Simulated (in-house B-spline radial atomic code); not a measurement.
# Np⁹⁺: excited configurations

Aim: the energies of several excited configurations of Np⁹⁺ above a reference configuration, each from its own self-consistent run.

Program: in-house B-spline radial atomic code version 1. Level of theory: Dirac-Hartree-Fock, average of configuration, Fermi nucleus, basis-set limit. These are calculated values, not measurements, unless marked.

## Step 1: Starting point

| Property | Result |
| --- | --- |
| element | neptunium (Z = 93) |
| charge | +9 |
| electrons | 84 |
| configuration | [Xe] 4f14 5d10 5f1 6s2 6p3 |
| Hamiltonian | Dirac-Coulomb |
| nucleus | Fermi, rms radius 5.744 fm |

The outer shells:

[Xe] 4f14 5d10 5f1 6s2 6p3
```
[Xe] core
4f [↑↓][↑↓][↑↓][↑↓][↑↓][↑↓][↑↓]
5d [↑↓][↑↓][↑↓][↑↓][↑↓]
5f [↑ ][  ][  ][  ][  ][  ][  ]
6s [↑↓]
6p [↑ ][↑ ][↑ ]
```

The boxes draw the filling by Hund's rule, which heavy ions in jj coupling don't follow; these runs average over all states of the configuration.

Input settings:

```ini
Z = 93
electrons = 84.0
configuration = [Xe] 4f14 5d10 5f1 6s2 6p3
hamiltonian = dirac
method = hf
spin_polarised = False
nucleus = fermi
rms_radius = 5.743554869145866
mass_number = 237
atomic_mass = 237.04817164
speed_of_light = 137.035999084
```

This reference run was done before. Its total energy is -28828.468191 hartree, and its levels are (the highest eight at most):

| orbital | occupation | energy (eV) | <r> (bohr) |
| --- | --- | --- | --- |
| 5p3/2 | 4 | -355.39 | 0.7524 |
| 5d3/2 | 4 | -248.53 | 0.8287 |
| 5d5/2 | 6 | -239.13 | 0.8537 |
| 6s1/2 | 2 | -170.19 | 1.336 |
| 6p1/2 | 1 | -147.14 | 1.428 |
| 6p3/2 | 2 | -132.72 | 1.563 |
| 5f5/2 | 0.428571 | -129.76 | 1.094 |
| 5f7/2 | 0.571429 | -128.57 | 1.108 |

## Step 2: [Xe] 4f13 5d10 5f1 5g1 6s2 6p3

Input settings:

```ini
Z = 93
electrons = 84.0
configuration = [Xe] 4f13 5d10 5f1 5g1 6s2 6p3
hamiltonian = dirac
method = hf
spin_polarised = False
nucleus = fermi
rms_radius = 5.743554869145866
mass_number = 237
atomic_mass = 237.04817164
speed_of_light = 137.035999084
```

## Step 3: Run with [Xe] 4f14 5d10 6s2 6p3 10d1

The settings differ from step 2 so:

```diff
@@ -2,3 +2,3 @@
 electrons = 84.0
-configuration = [Xe] 4f13 5d10 5f1 5g1 6s2 6p3
+configuration = [Xe] 4f14 5d10 6s2 6p3 10d1
 hamiltonian = dirac
```

## Step 4: Run with [Xe] 4f14 5d10 6s2 6p3 6f1

The settings differ from step 3 so:

```diff
@@ -2,3 +2,3 @@
 electrons = 84.0
-configuration = [Xe] 4f14 5d10 6s2 6p3 10d1
+configuration = [Xe] 4f14 5d10 6s2 6p3 6f1
 hamiltonian = dirac
```

## Step 5: [Xe] 4f14 5d9 5f1 6s2 6p3 10p1

The settings differ from step 4 so:

```diff
@@ -2,3 +2,3 @@
 electrons = 84.0
-configuration = [Xe] 4f14 5d10 6s2 6p3 6f1
+configuration = [Xe] 4f14 5d9 5f1 6s2 6p3 10p1
 hamiltonian = dirac
```

## Step 6: Configuration [Xe] 4f14 5d9 5f1 6s2 6p3 9s1

The settings differ from step 5 so:

```diff
@@ -2,3 +2,3 @@
 electrons = 84.0
-configuration = [Xe] 4f14 5d9 5f1 6s2 6p3 10p1
+configuration = [Xe] 4f14 5d9 5f1 6s2 6p3 9s1
 hamiltonian = dirac
```

## Step 7: Run with [Xe] 4f14 5d10 5f1 6s2 6p2 6d1

The settings differ from step 6 so:

```diff
@@ -2,3 +2,3 @@
 electrons = 84.0
-configuration = [Xe] 4f14 5d9 5f1 6s2 6p3 9s1
+configuration = [Xe] 4f14 5d10 5f1 6s2 6p2 6d1
 hamiltonian = dirac
```

Before running: How far above the reference does each configuration lie (order and size, in eV)?

As calculated:

| net move | configuration | energy above the reference (eV) | with Breit, QED, recoil (eV) | largest <r> (bohr) |
| --- | --- | --- | --- | --- |
| 6p → 6d | [Xe] 4f14 5d10 5f1 6s2 6p2 6d1 | 37.472 | 37.334 | 1.88 |
| 5f → 6f | [Xe] 4f14 5d10 6s2 6p3 6f1 | 60.675 | 60.799 | 2.50 |
| 5f → 10d | [Xe] 4f14 5d10 6s2 6p3 10d1 | 105.75 | 105.90 | 8.96 |
| 5d → 9s | [Xe] 4f14 5d9 5f1 6s2 6p3 9s1 | 202.68 | 202.67 | 5.42 |
| 5d → 10p | [Xe] 4f14 5d9 5f1 6s2 6p3 10p1 | 215.17 | 215.15 | 8.05 |
| 4f → 5g | [Xe] 4f13 5d10 5f1 5g1 6s2 6p3 | 490.51 | 490.86 | 2.26 |

Quantum defects of the promoted electron, δ = n − ζ/√(−2ε) with ζ = 10 and ε its orbital energy in hartree:

| promotion | δ |
| --- | --- |
| 5f → 10d | 2.180 |
| 5d → 9s | 3.017 |
| 5d → 10p | 2.698 |

**Reading.** At the bottom stands 6p → 6d (37.472 eV), at the top 4f → 5g (490.51 eV). Koopmans' estimate of the ionisation threshold is 128.57 eV; 3 configurations exceed it by over 2 % and could autoionise. Of those tabulated, the defect is largest for 9s (3.02) and least for 10d (2.18): low angular momentum penetrates the core, high angular momentum stays outside it. Two partly filled shells share a symmetry and can mix in the average, which may lower the energy, for: 5d → 10p; 4f → 5g. These are averages over configurations, without correlation, not spectroscopic levels.

Timing: 7 timed runs behind this needed 0.95 to 1.8 s of wall time each (median 1.1 s), on one thread (processor not recorded).
